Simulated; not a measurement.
# ScS4: one candidate of a structure search, part 3 of 4

The task: take a trial cell of ScS4 to zero force and stress.

DFT PBE, scalar-relativistic, plane waves, PAW. The steps go on from the part before.

**8. Rough relaxation on the coarse mesh (after the kick)**

File input.yaml:

```yaml
crystal:
  lattice:
    - [5.0912175346, 0.0, 0.0]
    - [2.2814506888, 4.5588351681, 0.0]
    - [1.9078798768, -0.0465427824, 9.5132561969]
  atoms:
    - { symbol: Sc, position: [0.6058868498, 0.4618691248, 0.5225603645] }
    - { symbol: Sc, position: [0.9463503234, 0.9919069698, 0.992494415] }
    - { symbol: S, position: [0.6856730691, 0.2663435511, 0.7719635062] }
    - { symbol: S, position: [0.2123275711, 0.8565622425, 0.2127924929] }
    - { symbol: S, position: [0.9078420233, 0.4958469793, 0.0415985807] }
    - { symbol: S, position: [0.6051612474, 0.967492536, 0.4650574601] }
    - { symbol: S, position: [0.4106609492, 0.0006983512, 0.038331378] }
    - { symbol: S, position: [0.1286913596, 0.4506967573, 0.4651757562] }
    - { symbol: S, position: [0.299398942, 0.6481469026, 0.7733579779] }
    - { symbol: S, position: [0.698007665, 0.3604365852, 0.2166680682] }
basis:
  ecutwfc: 420
kpoints:
  mp_grid: { grid: [4, 4, 2] }
hamiltonian:
  xc: pbe
scf:
  occupations: { method: gaussian, width: 0.1 }
  lower_state_search: "off"
output:
  forces: true
  stress: true
  eigenvalues: true
relax:
  adjacent_minimum: "off"
  f_tol: 0.04
  max_steps: 70
  cell: { stress_tol: 0.4 }
```

The run is started by

```bash
dft run input.yaml --threads 1 --pin off --max-ram 2560MiB --backend cpu --events-out ev --progress --plain --runs-dir out
```

Log:

```text
Warning: RAYON_NUM_THREADS=1 ignored (pool sized by the plan → 1); use --threads N
Engine: dft, x86_64-unknown-linux-gnu
Pseudopotentials: kind: paw
Pseudopotential: Sc, paw, valence charge 11, recommended cutoff 420 eV (normal), Sc.paw
Pseudopotential: S, paw, valence charge 6, recommended cutoff 420 eV (normal), S.paw
Functional definition: PBE
  parameter kappa = 0.804
  parameter beta = 0.06672455060314922
  exchange = pbe_x(kappa = kappa, mu = beta*pi^2/3)
  correlation = pbe_c(beta = beta)
Crystal: 10 atoms, lattice volume = 220.803 Å³
Basis set: ecut = 420 eV, 4325 PW (Γ), exchange–correlation on 72×72×144 points (8 copies of the dense FFT grid, shifted against one another)
Bands: 45, of which v1, the nominal top of the filled ones, is band 35 counted from 1 (34 counted from 0)
Symmetry: 1 space group operations
Space group: P1 (ITA 1), of the structure as read, at distance tolerance 6.0e-5 Å
k-points: 20 of 32 (time reversal used)
Non-local potential: Sc, projectors of the file, l = 0: 3, l = 1: 2, l = 2: 3, l = 3: 1
Non-local potential: S, projectors of the file, l = 0: 2, l = 1: 2, l = 2: 2
PAW form: soft (Blöchl's): semilocal exchange-correlation on the pseudo side does not see the compensation charge
PAW one-centre angular grid: Sc, 590 points (default); XC on 64 Gauss nodes
PAW one-centre angular grid: S, 110 points (default); XC on 64 Gauss nodes
Initial density: superposition of atomic densities (neutral atoms: chi_scale 0, normalization atom), corrected by the library's trained network
Initial wavefunctions: pseudopotential atomic-orbital guess
Functional: x = pbe(κ = 0.804, μ = 0.2195149727645171), c = pbe(β = 0.06672455060314922)
SCF iter   1: F=—  HF=-11494.021546 eV  |F-HF|=—  |Δ(HF+E_count)|=         —  Δρ=4.94e-3  dr2=1.93e-1  ethr=1.77e-3  ⟨swp⟩=6.0  Hψ=3746  notcnv=0
preconditioner: auto → LDOS  [insulator: Δε(μ)=0.130 eV  Ē_g=8.089 eV  σ=0.100 eV  W_gap=0.63  n_scr=38 (ndim 8)  ℏωp=18.4 eV  f_vac=0.032  D(μ)=1.23/eV (n_scr^D=2)  ε∞_Penn≈6.2  β→1.0]
SCF iter   2: F=—  HF=-11494.025647 eV  |F-HF|=—  |Δ(HF+E_count)|=   4.10e-3  Δρ=3.86e-3  dr2=2.02e-1  ethr=2.76e-4  ⟨swp⟩=2.2  Hψ=1512  notcnv=0  defer=78
SCF iter   3: F=—  HF=-11493.996989 eV  |F-HF|=—  |Δ(HF+E_count)|=   2.87e-2  Δρ=1.12e-3  dr2=7.99e-3  ethr=2.76e-4  ⟨swp⟩=2.1  Hψ=1377  notcnv=0  defer=73
SCF iter   4: F=—  HF=-11493.995891 eV  |F-HF|=—  |Δ(HF+E_count)|=   1.10e-3  Δρ=4.43e-4  dr2=8.72e-4  ethr=1.14e-5  ⟨swp⟩=2.1  Hψ=1506  notcnv=0  defer=23
SCF iter   5: F=—  HF=-11493.995797 eV  |F-HF|=—  |Δ(HF+E_count)|=   9.48e-5  Δρ=1.25e-4  dr2=7.01e-5  ethr=1.25e-6  ⟨swp⟩=2.0  Hψ=1368  notcnv=0  defer=18
SCF iter   6: F=—  HF=-11493.995839 eV  |F-HF|=—  |Δ(HF+E_count)|=   4.26e-5  Δρ=4.41e-5  dr2=6.66e-6  ethr=1.00e-7  ⟨swp⟩=2.0  Hψ=1196  notcnv=0  defer=17
SCF iter   7: F=—  HF=-11493.995841 eV  |F-HF|=—  |Δ(HF+E_count)|=   2.12e-6  Δρ=1.56e-5  dr2=5.32e-7  ethr=9.51e-9  ⟨swp⟩=2.0  Hψ=1191  notcnv=0  defer=17
SCF iter   8: F=—  HF=-11493.995842 eV  |F-HF|=—  |Δ(HF+E_count)|=   5.49e-7  Δρ=5.91e-6  dr2=1.01e-7  ethr=1.43e-10  ⟨swp⟩=9.7  Hψ=3830  notcnv=0
SCF iter   9: F=-11493.995842 eV  HF=-11493.995842 eV  |F-HF|=1.56e-8  |Δ(HF+E_count)|=   4.46e-8  Δρ=2.73e-6  dr2=2.59e-8  ethr=1.43e-10  ⟨swp⟩=4.4  Hψ=2939  notcnv=0
SCF 1 converged in 9 iterations: F = -11493.995842 eV  dr2 = 2.59e-8
relax step   1: F+E_penalty+E_count = -11493.99584203 eV  Δ(F+E_penalty+E_count) = +0.000e0 eV  max|allowed force component| = 2.855e-1 eV/Å  Δτ_max = 0.0000 Å  P = +0.328 GPa  Ω = 220.803 Å³  (9 SCF iters, dr2 threshold 1.00e-7 eV, accepted)
Crystal: 10 atoms, lattice volume = 223.836 Å³
Basis set: ecut = 420 eV, 4385 PW (Γ), exchange–correlation on 72×72×144 points (8 copies of the dense FFT grid, shifted against one another)
Initial density: handed on by an earlier stage of this run
Initial wavefunctions: those handed on with the density
iter 1 solved again at ethr=8.56e-5 eV; its pass at ethr=3.10e-3 eV (dr2=5.99e-2 eV) is discarded
SCF iter   1: F=—  HF=-11494.035530 eV  |F-HF|=—  |Δ(HF+E_count)|=         —  Δρ=5.90e-3  dr2=6.01e-2  ethr=8.56e-5  ⟨swp⟩=1.1  Hψ=5003  notcnv=0
preconditioner: auto → LDOS  [insulator: Δε(μ)=0.162 eV  Ē_g=8.073 eV  σ=0.100 eV  W_gap=0.57  n_scr=40 (ndim 8)  ℏωp=18.2 eV  f_vac=0.032  D(μ)=2.44/eV (n_scr^D=6)  ε∞_Penn≈6.1  β→1.0]
SCF iter   2: F=—  HF=-11494.036362 eV  |F-HF|=—  |Δ(HF+E_count)|=   8.32e-4  Δρ=3.18e-3  dr2=3.81e-2  ethr=8.56e-5  ⟨swp⟩=2.3  Hψ=1766  notcnv=0
SCF iter   3: F=—  HF=-11494.026180 eV  |F-HF|=—  |Δ(HF+E_count)|=   1.02e-2  Δρ=1.31e-3  dr2=7.54e-3  ethr=5.44e-5  ⟨swp⟩=2.0  Hψ=1713  notcnv=0  defer=3
SCF iter   4: F=—  HF=-11494.024715 eV  |F-HF|=—  |Δ(HF+E_count)|=   1.47e-3  Δρ=3.97e-4  dr2=6.72e-4  ethr=1.08e-5  ⟨swp⟩=2.0  Hψ=1552  notcnv=0  defer=3
SCF iter   5: F=—  HF=-11494.024674 eV  |F-HF|=—  |Δ(HF+E_count)|=   4.05e-5  Δρ=1.09e-4  dr2=5.00e-5  ethr=9.60e-7  ⟨swp⟩=2.2  Hψ=1381  notcnv=0  defer=2
SCF iter   6: F=—  HF=-11494.024675 eV  |F-HF|=—  |Δ(HF+E_count)|=   1.11e-6  Δρ=4.44e-5  dr2=6.02e-6  ethr=7.14e-8  ⟨swp⟩=2.0  Hψ=1193  notcnv=0  defer=2
SCF iter   7: F=—  HF=-11494.024677 eV  |F-HF|=—  |Δ(HF+E_count)|=   1.75e-6  Δρ=1.95e-5  dr2=1.18e-6  ethr=1.43e-9  ⟨swp⟩=6.9  Hψ=3699  notcnv=0
SCF iter   8: F=-11494.024677 eV  HF=-11494.024677 eV  |F-HF|=1.27e-7  |Δ(HF+E_count)|=   3.48e-7  Δρ=7.85e-6  dr2=2.09e-7  ethr=1.43e-9  ⟨swp⟩=4.0  Hψ=2763  notcnv=0
SCF 2 converged in 8 iterations: F = -11494.024677 eV  dr2 = 2.09e-7
relax step   2: F+E_penalty+E_count = -11494.02467736 eV  Δ(F+E_penalty+E_count) = -2.884e-2 eV  max|allowed force component| = 9.418e-2 eV/Å  Δτ_max = 0.1154 Å  P = +0.020 GPa  Ω = 223.836 Å³  energy of the carried Pulay correction = -1.812e-4 eV  (8 SCF iters, dr2 threshold 1.00e-6 eV, accepted)
Crystal: 10 atoms, lattice volume = 223.299 Å³
Basis set: ecut = 420 eV, 4377 PW (Γ), exchange–correlation on 72×72×144 points (8 copies of the dense FFT grid, shifted against one another)
iter 1 solved again at ethr=1.28e-5 eV; its pass at ethr=3.10e-3 eV (dr2=8.97e-3 eV) is discarded
SCF iter   1: F=—  HF=-11494.036240 eV  |F-HF|=—  |Δ(HF+E_count)|=         —  Δρ=2.46e-3  dr2=9.00e-3  ethr=1.28e-5  ⟨swp⟩=1.3  Hψ=4347  notcnv=0
preconditioner: auto → LDOS  [metal: Δε(μ)=0.011 eV  Ē_g=8.054 eV  σ=0.100 eV  W_gap=0.06  n_scr=40 (ndim 8)  ℏωp=18.3 eV  f_vac=0.031  D(μ)=2.35/eV (n_scr^D=4)  β→1.0]
SCF iter   2: F=—  HF=-11494.036941 eV  |F-HF|=—  |Δ(HF+E_count)|=   7.01e-4  Δρ=1.27e-3  dr2=7.12e-3  ethr=1.28e-5  ⟨swp⟩=2.0  Hψ=1548  notcnv=0
SCF iter   3: F=—  HF=-11494.034818 eV  |F-HF|=—  |Δ(HF+E_count)|=   2.12e-3  Δρ=3.70e-4  dr2=6.37e-4  ethr=1.02e-5  ⟨swp⟩=2.0  Hψ=1508  notcnv=0
SCF iter   4: F=—  HF=-11494.034680 eV  |F-HF|=—  |Δ(HF+E_count)|=   1.38e-4  Δρ=1.17e-4  dr2=5.37e-5  ethr=9.10e-7  ⟨swp⟩=2.0  Hψ=1333  notcnv=0
SCF iter   5: F=—  HF=-11494.034817 eV  |F-HF|=—  |Δ(HF+E_count)|=   1.37e-4  Δρ=3.09e-5  dr2=3.20e-6  ethr=7.67e-8  ⟨swp⟩=2.1  Hψ=1388  notcnv=0
SCF iter   6: F=—  HF=-11494.034817 eV  |F-HF|=—  |Δ(HF+E_count)|=   1.19e-9  Δρ=1.47e-5  dr2=7.26e-7  ethr=7.92e-10  ⟨swp⟩=6.0  Hψ=3581  notcnv=0
SCF iter   7: F=-11494.034817 eV  HF=-11494.034817 eV  |F-HF|=2.26e-7  |Δ(HF+E_count)|=   3.32e-8  Δρ=8.44e-6  dr2=3.03e-7  ethr=7.92e-10  ⟨swp⟩=5.0  Hψ=3171  notcnv=0
SCF 3 converged in 7 iterations: F = -11494.034817 eV  dr2 = 3.03e-7
relax step   3: F+E_penalty+E_count = -11494.03481687 eV  Δ(F+E_penalty+E_count) = -1.014e-2 eV  max|allowed force component| = 4.844e-2 eV/Å  Δτ_max = 0.0463 Å  P = -0.025 GPa  Ω = 223.299 Å³  energy of the carried Pulay correction = -1.493e-4 eV  (7 SCF iters, dr2 threshold 5.54e-7 eV, accepted)
[... 15 lines left out ...]
relax step   4: F+E_penalty+E_count = -11494.03655633 eV  Δ(F+E_penalty+E_count) = -1.739e-3 eV  max|allowed force component| = 1.526e-1 eV/Å  Δτ_max = 0.2000 Å  P = +0.237 GPa  Ω = 221.505 Å³  energy of the carried Pulay correction = -4.215e-5 eV  (10 SCF iters, dr2 threshold 1.47e-7 eV, accepted)
[... 12 lines left out ...]
relax step   5: F+E_penalty+E_count = -11494.04995097 eV  Δ(F+E_penalty+E_count) = -1.339e-2 eV  max|allowed force component| = 6.640e-2 eV/Å  Δτ_max = 0.0684 Å  P = +0.060 GPa  Ω = 222.511 Å³  energy of the carried Pulay correction = -1.023e-4 eV  (7 SCF iters, dr2 threshold 1.00e-6 eV, accepted)
[... 13 lines left out ...]
relax step   6: F+E_penalty+E_count = -11494.04689325 eV  Δ(F+E_penalty+E_count) = +3.058e-3 eV  max|allowed force component| = 1.307e-1 eV/Å  Δτ_max = 0.1175 Å  P = -0.098 GPa  Ω = 223.093 Å³  energy of the carried Pulay correction = -1.370e-4 eV  (8 SCF iters, dr2 threshold 2.76e-7 eV, rejected (line search))
[... 15 lines left out ...]
relax step   7: F+E_penalty+E_count = -11494.05243106 eV  Δ(F+E_penalty+E_count) = -2.480e-3 eV  max|allowed force component| = 4.669e-2 eV/Å  Δτ_max = 0.0436 Å  P = -0.026 GPa  Ω = 223.134 Å³  energy of the carried Pulay correction = -1.394e-4 eV  (10 SCF iters, accepted)
[... 13 lines left out ...]
relax step   8: F+E_penalty+E_count = -11494.05031989 eV  Δ(F+E_penalty+E_count) = +2.111e-3 eV  max|allowed force component| = 8.170e-2 eV/Å  Δτ_max = 0.0549 Å  P = +0.121 GPa  Ω = 221.474 Å³  energy of the carried Pulay correction = -4.029e-5 eV  (8 SCF iters, dr2 threshold 1.36e-7 eV, rejected (line search))
[... 13 lines left out ...]
relax step   9: F+E_penalty+E_count = -11494.05411007 eV  Δ(F+E_penalty+E_count) = -1.679e-3 eV  max|allowed force component| = 1.676e-2 eV/Å  Δτ_max = 0.0262 Å  P = -0.023 GPa  Ω = 222.857 Å³  energy of the carried Pulay correction = -1.229e-4 eV  (9 SCF iters, accepted)
Initial wavefunctions: pseudopotential atomic-orbital guess (no wavefunctions were taken with the density)
iter 1 solved again at ethr=1.63e-7 eV; its pass at ethr=3.10e-3 eV (dr2=1.14e-4 eV) is discarded
SCF iter   1: F=—  HF=-11494.054145 eV  |F-HF|=—  |Δ(HF+E_count)|=         —  Δρ=3.20e-5  dr2=2.68e-7  ethr=1.63e-7  ⟨swp⟩=3.2  Hψ=6037  notcnv=0
preconditioner: auto → LDOS  [metal: Δε(μ)=0.046 eV  Ē_g=8.061 eV  σ=0.100 eV  W_gap=0.24  n_scr=40 (ndim 8)  ℏωp=18.3 eV  f_vac=0.032  D(μ)=2.32/eV (n_scr^D=4)  β→1.0]
SCF iter   2: F=—  HF=-11494.054331 eV  |F-HF|=—  |Δ(HF+E_count)|=   1.86e-4  Δρ=3.98e-6  dr2=2.67e-8  ethr=3.83e-10  ⟨swp⟩=2.0  Hψ=1603  notcnv=0
SCF iter   3: F=—  HF=-11494.054331 eV  |F-HF|=—  |Δ(HF+E_count)|=  6.84e-10  Δρ=2.84e-6  dr2=3.46e-8  ethr=9.14e-12  ⟨swp⟩=7.2  Hψ=3866  notcnv=0
SCF iter   4: F=-11494.054331 eV  HF=-11494.054331 eV  |F-HF|=3.03e-9  |Δ(HF+E_count)|=   6.93e-9  Δρ=8.44e-7  dr2=3.33e-9  ethr=9.14e-12  ⟨swp⟩=3.0  Hψ=3311  notcnv=0
SCF 10 converged in 4 iterations: F = -11494.054331 eV  dr2 = 3.33e-9
relax step  10: F+E_penalty+E_count = -11494.05433115 eV  Δ(F+E_penalty+E_count) = -2.211e-4 eV  max|allowed force component| = 1.674e-2 eV/Å  Δτ_max = 0.0000 Å  P = -0.022 GPa  Ω = 222.857 Å³  stress off target by 7.91e-2 GPa  SCF on the basis re-selected at this cell (its energy is not comparable with the rows above)  (4 SCF iters)
basis re-selected at this cell: Δ(F+E_penalty+E_count) = -2.211e-4 eV, ΔP = +0.001 GPa vs the last step (what re-selecting the basis moved, of the pressure what is left beyond the Pulay correction that the steps carried, after the strain that the cell walked since its last selection, with what the two solves' SCF thresholds leave and, on support functions, any second-order correction that the steps lacked; it is no measure of the basis error at this ecutwfc). This SCF's stress stands 7.91e-2 GPa from its target on what of the cell is left free (relax.cell.stress_tol is 4.00e-1 GPa) and its largest allowed force component is 1.67e-2 eV/Å (relax.f_tol is 4.00e-2 eV/Å): within both
SCF converged after 4 iterations
Free energy (F): -11494.054331 eV
Harris-Foulkes:  -11494.054331 eV  (|F-HF|=3.03e-9)
Internal energy: -11494.042731 eV  (E = F + TS)
E sigma→0 (E₀):  -11494.048531 eV
Entropy (-TS):   -0.011600 eV (-1.160 meV/atom)
Fermi energy:    5.813243 eV
--- Per-component energies (eV) ---
  E_band       = -457.228333
  E_kinetic    = 1372.157583
  E_local      = -3370.041351  (includes V_loc(G=0)·N_el)
  E_nonlocal   = 391.894181
  E_hartree    = 1187.246407
  E_xc         = -984.420572
  E_vxc        = -956.224292  (∫ρ·V_xc dr)
  E_paw        = -6711.466042  (= ΣΔE_a)
  E_vpaw       = -269.505436  (= ΣTr[D̂ρ^β])
  E_aug_tail   = 0.000033  (compensation charges beyond the density's cutoff)
  E_ewald      = -3379.412970
  E_smearing   = -0.011600  (= −TS)
  E_closure    = 0.000000  (closes the sum)
  Σ components = -11494.054331   (vs F -11494.054331, Δ=0.00e0)
--- Forces (eV/Å), atoms counted from 1 ---
  atom   1  Sc     0.00580605     0.00750724     0.00289440
  atom   2  Sc    -0.00104237     0.00917012     0.00827489
  atom   3  S      0.00385873     0.00318976     0.00210799
  atom   4  S     -0.00061180    -0.00566836     0.00880002
  atom   5  S     -0.00949614    -0.00623186    -0.00607121
  atom   6  S     -0.00056843    -0.00058425    -0.00362820
  atom   7  S      0.00392600     0.01042496     0.00178308
  atom   8  S      0.00482908    -0.00317467    -0.00646382
  atom   9  S      0.00219887     0.00210878    -0.00670978
  atom  10  S     -0.00890142    -0.01674235    -0.00098793
  max |Σ_I F_I| component: 1.43e-6 eV/Å
--- Stress (GPa, compression-positive) ---
        0.000804       0.011576       0.019232
        0.011576      -0.059469      -0.031825
        0.019232      -0.031825      -0.007712
  P = ⅓ Tr σ = -0.0221 GPa (-0.221 kbar)
--- Band table (eV; the first three rows and the last of 20) ---
  k-point 0: bands = ["-44.0661", "-44.0133", "-22.7596", "-22.7248", "-22.6821", "-22.6698", "-22.6072", "-22.5858", "-10.5602", "-9.0261", "-8.3665", "-7.4103", "-6.2805", "-4.7514", "-4.6452", "-4.1055", "-1.1243", "-0.3870", "0.1519", "0.8597", "1.2835", "1.4581", "1.7899", "1.9730", "2.2587", "2.6558", "3.1205", "3.2555", "3.5876", "3.7664", "4.4001", "4.6979", "5.8168", "6.0362", "6.6518", "6.8809", "7.0945", "7.2915", "8.0068", "8.1004", "8.2415", "8.3118", "8.4174", "8.7237", "8.8802"]
  k-point 1: bands = ["-44.0661", "-44.0133", "-22.7596", "-22.7248", "-22.6819", "-22.6700", "-22.6072", "-22.5858", "-10.5568", "-9.0414", "-8.3666", "-7.3807", "-6.2989", "-4.7429", "-4.6561", "-4.1022", "-1.1244", "-0.4319", "0.2650", "0.8496", "1.2416", "1.4512", "1.7675", "1.9067", "2.2464", "2.6364", "3.0925", "3.2791", "3.7122", "3.8224", "4.3520", "4.8635", "5.5487", "6.1291", "6.6719", "6.9482", "7.0492", "7.3032", "7.8355", "8.1992", "8.2018", "8.3619", "8.3908", "8.7390", "8.8523"]
  k-point 2: bands = ["-44.0661", "-44.0132", "-22.7625", "-22.7257", "-22.6817", "-22.6701", "-22.6102", "-22.5858", "-10.3015", "-8.9692", "-8.7694", "-7.1503", "-6.0692", "-5.1624", "-5.0368", "-4.5470", "-0.4386", "-0.1229", "0.6955", "1.1149", "1.3395", "1.7970", "1.9135", "1.9978", "2.5347", "2.6445", "3.2586", "3.3837", "3.5737", "3.8735", "4.1060", "4.5682", "4.8804", "5.2285", "5.7711", "6.8677", "7.0781", "7.3123", "7.6685", "7.8721", "8.0573", "8.1906", "8.3477", "8.4237", "8.6506"]
  k-point 19: bands = ["-44.0660", "-44.0131", "-22.7696", "-22.7288", "-22.6814", "-22.6711", "-22.6142", "-22.5900", "-10.3262", "-8.9876", "-8.4123", "-7.1492", "-6.4003", "-4.8992", "-4.5646", "-3.7723", "-1.5077", "-0.4888", "0.1412", "0.2634", "0.4700", "1.2002", "1.3713", "1.5051", "1.8571", "2.7550", "2.8509", "3.6540", "3.8097", "3.9299", "4.0582", "4.6555", "5.6790", "5.7425", "6.6730", "6.9084", "7.8416", "8.0420", "8.0791", "8.3277", "8.4469", "8.4980", "8.5849", "8.8902", "9.1752"]
--- Relaxed structure (9 steps of the walk, 7 accepted, 1 SCFs on fresh bases) ---
  F+E_penalty+E_count = -11494.05433115 eV   max|allowed force component| = 1.674e-2 eV/Å   (the final SCF, on the basis selected at the relaxed cell)
  cell:  # Å, volume = 222.8571 Å³
    - [5.096501227226794, 0.003978083881638463, 0.14952359548121152]
    - [2.2873804909895354, 4.5423801004852, -0.018870346268344038]
    - [2.1892176435140525, -0.2240656441588522, 9.69884237293534]
  atoms:
    - { symbol: Sc, position: [0.626451930905016, 0.43176944170674786, 0.5282136724422288] }
    - { symbol: Sc, position: [0.9349002304890421, 1.0125034449757992, 0.9886872413141129] }
    - { symbol: S, position: [0.715135885758792, 0.2748530405936994, 0.7715655322538033] }
    - { symbol: S, position: [0.17404191684703071, 0.8979801265342237, 0.20752801337020227] }
    - { symbol: S, position: [0.901559669192411, 0.5108159944105325, 0.04044426684888354] }
    - { symbol: S, position: [0.6329023524917468, 0.9336956564338076, 0.47261843038496293] }
    - { symbol: S, position: [0.4049503763501991, 0.010385327036710508, 0.03037540394391434] }
    - { symbol: S, position: [0.1687809480185996, 0.39783755025939543, 0.4691737979601425] }
    - { symbol: S, position: [0.2883025381339509, 0.6243860498208138, 0.7765969445986184] }
    - { symbol: S, position: [0.6529741517132126, 0.4057733680282702, 0.21479669658313064] }
```

Run time: 2.3 min. Hardware: 1 thread of AMD EPYC 7B13 (Zen 3), shared host; peak memory 0.52 GiB.

Relaxation path:

| step | E - E(step 1) (eV/cell) | largest force component (eV/Å) | pressure (GPa) | volume (Å³) |
| --- | --- | --- | --- | --- |
| 1 | 0.0000 | 0.2855 | 0.33 | 220.80 |
| 2 | -0.0288 | 0.0942 | 0.02 | 223.84 |
| 3 | -0.0390 | 0.0484 | -0.02 | 223.30 |
| 4 | -0.0407 | 0.1526 | 0.24 | 221.50 |
| 5 | -0.0541 | 0.0664 | 0.06 | 222.51 |
| 6 | -0.0511 | 0.1307 | -0.10 | 223.09 |
| 7 | -0.0566 | 0.0467 | -0.03 | 223.13 |
| 8 | -0.0545 | 0.0817 | 0.12 | 221.47 |
| 9 | -0.0583 | 0.0168 | -0.02 | 222.86 |
| 10 | -0.0585 | 0.0167 | -0.02 | 222.86 |

Step 1 is the start. Step 10 repeats the geometry before it on a plane-wave basis chosen anew for that cell, so its energy need not be comparable with the rows above. Steps 6, 8 were tried and not accepted.

|  | before | after | change |
| --- | --- | --- | --- |
| a (Å) | 5.091 | 5.099 | +0.1 % |
| b (Å) | 5.098 | 5.086 | -0.2 % |
| c (Å) | 9.703 | 9.945 | +2.5 % |
| α (°) | 85.20 | 85.68 | +0.6 % |
| β (°) | 78.66 | 75.60 | -3.9 % |
| γ (°) | 63.41 | 63.25 | -0.3 % |
| volume (Å³/atom) | 22.08 | 22.29 | +0.9 % |
| shortest distance (Å) | 2.051 | 2.059 | +0.4 % |
| space group (0.01 Å) | P1 | P1 | same |

(Continued in part 4 of 4.)
